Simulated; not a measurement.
# CaC2 (R-3m): how far a G0W0 gap depends on its settings

Aim: test how the G0W0 gap of CaC2 in the database structure moves with the number of bands, the screening cutoff and the other choices.

Program: an electronic-structure code. G0W0, plane waves. (Simulation; spin polarisation is off.)

1 further run of the same task is left out (it didn't finish).

**1. The cell**

The cell was relaxed beforehand with r2SCAN.

The symmetry is R-3m (No. 166, trigonal); a = 3.862 Å, c = 11.783 Å in the conventional setting, 16.91 Å³ an atom. Ca has 6 C at 2.60 Å; C has 1 C at 1.25 Å.

Structure file:

```xyz
3
Lattice="1.9310 1.1149 3.9278 -1.9310 1.1149 3.9278 0.0000 -2.2297 3.9278" Properties=species:S:1:pos:R:3 pbc="T T T"
Ca    0.0000    0.0000    0.0000
C     0.0000    0.0000    6.5144
C     0.0000    0.0000    5.2688
```

**2. From LDA, 15 empty bands, 60 eV**

input.yaml reads:

```yaml
crystal:
  lattice:
    - [1.9310019976, 1.1148645231, 3.9277537394]
    - [-1.9310019976, 1.1148645231, 3.9277537394]
    - [0.0, -2.2297290463, 3.9277537394]
  atoms:
    - { symbol: Ca, position: [0.0, 0.0, 0.0] }
    - { symbol: C, position: [0.5528535859, 0.5528535859, 0.5528535859] }
    - { symbol: C, position: [0.4471464141, 0.4471464141, 0.4471464141] }
kpoints:
  mp_grid: { grid: [4, 4, 4] }
hamiltonian:
  xc: lda
scf:
  occupations: { method: fixed }
gw:
  n_empty_bands: 15
  ecut_chi: 60
  qp_bands: [v1, c1]
  qp_kpoints: band_edges
  screening: { model: contour_deformation }
```

Launch:

```
$ dft run input.yaml --threads 4 --pin off --max-ram 4608MiB --backend cpu --events-out ev --progress --plain --runs-dir out
```

The program printed:

```text
Warning: RAYON_NUM_THREADS=4 ignored (pool sized by the plan → 4); use --threads N
Engine: dft, aarch64-unknown-linux-gnu
Pseudopotentials: kind: paw
Pseudopotential: Ca, paw, valence charge 10, recommended cutoff 420 eV (normal), Ca.paw
Pseudopotential: C, paw, valence charge 4, recommended cutoff 420 eV (normal), C.paw
Functional definition: SPW92
  exchange = slater_x
  correlation = pw_c
Crystal: 3 atoms, lattice volume = 50.734 Å³
Basis set: ecut = 420 eV, 997 PW (Γ)
Bands: 13, of which v1, the nominal top of the filled ones, is band 9 counted from 1 (8 counted from 0)
Symmetry: 12 space group operations
Space group: R-3m (ITA 166), of the structure as read, at distance tolerance 3.7e-5 Å
k-points: 13 of 64
Non-local potential: Ca, projectors of the file, l = 0: 3, l = 1: 2, l = 2: 2
Non-local potential: C, projectors of the file, l = 0: 2, l = 1: 2, l = 2: 1
PAW form: soft (Blöchl's): semilocal exchange-correlation on the pseudo side does not see the compensation charge
PAW frozen core: Ca, regenerated for the run's functional, and the local potential with it (the file was generated under x = pbe(κ = 0.804, μ = 0.2195149727645171), c = pbe(β = 0.06672455060314922))
PAW frozen core: C, regenerated for the run's functional, and the local potential with it (the file was generated under x = pbe(κ = 0.804, μ = 0.2195149727645171), c = pbe(β = 0.06672455060314922))
PAW one-centre angular grid: Ca, 110 points (default); XC on 64 Gauss nodes
PAW one-centre angular grid: C, 110 points (default); XC on 64 Gauss nodes
Initial density: superposition of atomic densities (neutral atoms: chi_scale 0, normalization atom), corrected by the library's trained network
Initial wavefunctions: pseudopotential atomic-orbital guess
Functional: x = slater, c = lda
SCF iter   1: F=—  HF=-2258.153601 eV  |F-HF|=—  |Δ(HF+E_count)|=         —  Δρ=7.15e-3  dr2=2.77e-2  ethr=1.77e-3  ⟨swp⟩=4.2  Hψ=903  notcnv=0  defer=12
preconditioner: auto → none  [insulator: Δε(μ)=2.440 eV  Ē_g=14.877 eV  n_scr=14 (ndim 8)  ℏωp=20.9 eV  f_vac=0.000  ε∞_Penn≈3.0]
SCF iter   2: F=—  HF=-2258.143610 eV  |F-HF|=—  |Δ(HF+E_count)|=   9.99e-3  Δρ=2.71e-3  dr2=1.72e-3  ethr=1.54e-4  ⟨swp⟩=2.2  Hψ=347  notcnv=0  defer=26
SCF iter   3: F=—  HF=-2258.143014 eV  |F-HF|=—  |Δ(HF+E_count)|=   5.96e-4  Δρ=1.05e-3  dr2=3.21e-4  ethr=9.56e-6  ⟨swp⟩=3.3  Hψ=315  notcnv=0  defer=26
SCF iter   4: F=—  HF=-2258.142911 eV  |F-HF|=—  |Δ(HF+E_count)|=   1.03e-4  Δρ=2.53e-4  dr2=2.28e-5  ethr=1.78e-6  ⟨swp⟩=2.0  Hψ=245  notcnv=0  defer=15
SCF iter   5: F=—  HF=-2258.142903 eV  |F-HF|=—  |Δ(HF+E_count)|=   8.22e-6  Δρ=2.81e-5  dr2=3.06e-7  ethr=1.27e-7  ⟨swp⟩=2.0  Hψ=227  notcnv=0  defer=3
SCF iter   6: F=-2258.142903 eV  HF=-2258.142903 eV  |F-HF|=1.64e-8  |Δ(HF+E_count)|=   1.05e-7  Δρ=6.66e-6  dr2=2.31e-8  ethr=5.56e-10  ⟨swp⟩=5.7  Hψ=798  notcnv=0
SCF 1 converged in 6 iterations: F = -2258.142903 eV  dr2 = 2.31e-8
NSCF: frozen V_eff on 13 k-points
G₀W₀ screening: q 1/13
G₀W₀ screening: q 2/13 (q-point 5)
G₀W₀ screening: q 3/13 (q-point 2)
G₀W₀ screening: q 4/13
G₀W₀ screening: q 5/13 (q-point 6)
G₀W₀ screening: q 6/13 (q-point 9)
G₀W₀ screening: q 7/13 (q-point 10)
G₀W₀ screening: q 8/13 (q-point 11)
G₀W₀ screening: q 9/13 (q-point 12)
G₀W₀ screening: q 10/13 (q-point 3)
G₀W₀ screening: q 11/13 (q-point 7)
G₀W₀ screening: q 12/13 (q-point 8)
G₀W₀ screening: q 13/13
G₀W₀ self-energy: k 1/7
G₀W₀ self-energy: k 2/7
G₀W₀ self-energy: k 3/7
G₀W₀ self-energy: k 4/7
G₀W₀ self-energy: k 5/7
G₀W₀ self-energy: k 6/7
G₀W₀ self-energy: k 7/7
G₀W₀ screening: q 1/13
G₀W₀ screening: q 2/13 (q-point 5)
G₀W₀ screening: q 3/13 (q-point 2)
G₀W₀ screening: q 4/13
G₀W₀ screening: q 5/13 (q-point 6)
G₀W₀ screening: q 6/13 (q-point 9)
G₀W₀ screening: q 7/13 (q-point 10)
G₀W₀ screening: q 8/13 (q-point 11)
G₀W₀ screening: q 9/13 (q-point 12)
G₀W₀ screening: q 10/13 (q-point 3)
G₀W₀ screening: q 11/13 (q-point 7)
G₀W₀ screening: q 12/13 (q-point 8)
G₀W₀ screening: q 13/13
G₀W₀ self-energy: k 8/11
G₀W₀ self-energy: k 9/11
G₀W₀ self-energy: k 10/11
G₀W₀ self-energy: k 11/11
NSCF: frozen V_eff on 1 k-points
NSCF: frozen V_eff on 1 k-points
NSCF: frozen V_eff on 1 k-points
SCF converged after 6 iterations
Free energy (F): -2258.142903 eV
Harris-Foulkes:  -2258.142903 eV  (|F-HF|=1.64e-8)
Internal energy: -2258.142903 eV  (E = F + TS)
E sigma→0 (E₀):  -2258.142903 eV
Fermi energy:    4.094333 eV
--- Per-component energies (eV) ---
  E_band       = -164.831470
  E_kinetic    = 449.774848
  E_local      = -1008.712608  (includes V_loc(G=0)·N_el)
  E_nonlocal   = 125.297944
  E_hartree    = 317.112356
  E_xc         = -228.330377
  E_vxc        = -285.575349  (∫ρ·V_xc dr)
  E_paw        = -998.895246  (= ΣΔE_a)
  E_vpaw       = -79.839570  (= ΣTr[D̂ρ^β])
  E_aug_tail   = 0.000012  (compensation charges beyond the density's cutoff)
  E_ewald      = -914.798663
  E_core_change = 0.408831  (= ΣΔE_core)
  E_smearing   = -0.000000  (= −TS)
  E_closure    = 0.000000  (closes the sum)
  Σ components = -2258.142903   (vs F -2258.142903, Δ=0.00e0)
--- Band table (eV; the first three rows and the last of 13) ---
  k-point 0: bands = ["-34.5620", "-15.8756", "-15.7368", "-15.7368", "-8.3381", "1.2433", "1.4199", "3.2546", "3.2546", "7.1423", "7.1423", "8.2431", "9.5473"]
  k-point 1: bands = ["-34.5549", "-15.8715", "-15.8279", "-15.7536", "-8.1358", "0.6466", "1.6164", "2.8042", "2.8456", "7.7253", "7.9440", "9.1629", "9.7484"]
  k-point 2: bands = ["-34.5477", "-15.9272", "-15.8560", "-15.7704", "-7.9282", "0.2513", "1.2677", "2.5082", "2.9166", "9.0757", "9.1199", "9.2661", "10.2864"]
  k-point 12: bands = ["-34.5597", "-15.9427", "-15.7379", "-15.7379", "-8.0534", "-0.9756", "2.5513", "2.5513", "4.0943", "9.6779", "9.7694", "9.9633", "9.9633"]
--- G₀W₀: contour deformation, 5 samples at zero and on the imaginary axis and 1 off it, 64 q-points, 15 empty bands' worth ---
  eigenvalues of the whole cell's RPA ε∞ on this k-mesh (on a slab, of 1 + 4πα/V) = 3.3235, 3.3235, 4.4598; static W/v taken at q = 0 is 0.274927
  bands read: the sum over 24 bands ends inside a degenerate multiplet in 1 slot, whose members it reads at an even weight; the widest, k=12: bands 24 to 25 (counted from 1) at 1/2 each
  gw.qp_kpoints: band_edges: 11 of 13 stored k-points solved, in 2 passes; an edge of the gap read off the rows below is read off those points alone
    valence top: of the k-points left out ik 8 came nearest to being solved in a further pass, in band 9 (counted from 1, as in the quasiparticle table): it holds the edge there only if its correction is more favourable than any solved in that band by at least 0.801 eV; those differ by 0.241 eV
    conduction bottom: of the k-points left out ik 8 came nearest to being solved in a further pass, in band 10 (counted from 1, as in the quasiparticle table): it holds the edge there only if its correction is more favourable than any solved in that band by at least 1.208 eV; those differ by 1.205 eV
  `?` marks the rows in doubt; gw_qp.tsv's column doubts and the gw_qp event give each row's grounds
    ik  band        ε_KS         Σx   Σc(E_QP)       V_xc       Z   E_QP_lin       E_QP  E_QP is
     0     9      3.2546   -17.3639     2.6242   -14.7272  0.7623     3.2421     3.2421  root
     0    10      7.1423    -8.0012    -3.3440   -13.8521  0.7947     9.7528     9.6493  root ?
     1     9      2.8456   -17.0747     2.6893   -14.3510  0.7587     2.8111     2.8111  root
     1    10      7.7253    -7.5066    -3.4924   -13.3079  0.7911    10.1331    10.0342  root
     3     9      2.9407   -17.2230     2.7084   -14.4444  0.7599     2.8705     2.8706  root
     3    10      7.3873    -6.8083    -3.4381   -12.4231  0.7988     9.6448     9.5640  root
     4     9      2.8984   -18.9921     3.9861   -15.0124  0.7492     2.9048     2.9048  root
     4    10      7.6044    -7.2232    -3.4067   -12.8151  0.7926     9.8748     9.7896  root
     5     9      2.9497   -18.9525     3.8797   -15.0492  0.7509     2.9261     2.9261  root
     5    10      7.9476    -6.9880    -3.6171   -12.7908  0.7904    10.2277    10.1333  root
     6     9      2.7522   -18.6397     3.9385   -14.7529  0.7475     2.8039     2.8040  root
     6    10      6.6314    -7.0934    -3.1160   -12.3056  0.8017     8.7901     8.7275  root
     7     9      3.1777   -19.5457     4.0066   -15.5205  0.7496     3.1591     3.1592  root
     7    10      8.2977    -8.1622    -3.7166   -14.4122  0.7835    10.9723    10.8312  root ?
     9     9      3.0861   -19.1352     3.9385   -15.2134  0.7517     3.1029     3.1029  root
     9    10      7.2951    -6.7746    -3.4167   -12.3053  0.7987     9.4827     9.4091  root
    10     9      3.5447   -19.3812     3.9123   -15.5801  0.7559     3.6557     3.6560  root
    10    10      7.8730    -6.8994    -3.6798   -12.8339  0.7938    10.2262    10.1278  root
    11     9      3.2167   -19.2185     3.9450   -15.3584  0.7522     3.3015     3.3016  root
    11    10      7.4059    -7.4100    -3.3444   -12.9611  0.7930     9.6934     9.6126  root
    12     9      4.0943   -19.7655     3.9385   -15.9974  0.7606     4.2644     4.2648  root
    12    10      9.6779    -4.6020    -3.2356    -9.1660  0.8186    11.0346    11.0063  root
```

Wall time 4.5 s (4 threads of Arm Neoverse N1, shared host); peak memory 0.27 GiB.

With 15 empty bands and 60 eV for the screening, the 4×4×4 mesh shows 2.54 eV for LDA and 4.46 eV for the quasiparticles (+1.92 eV). The renormalisation factors Z of the two edge bands lie between 0.75 and 0.82.

[end of part 1 of 2]
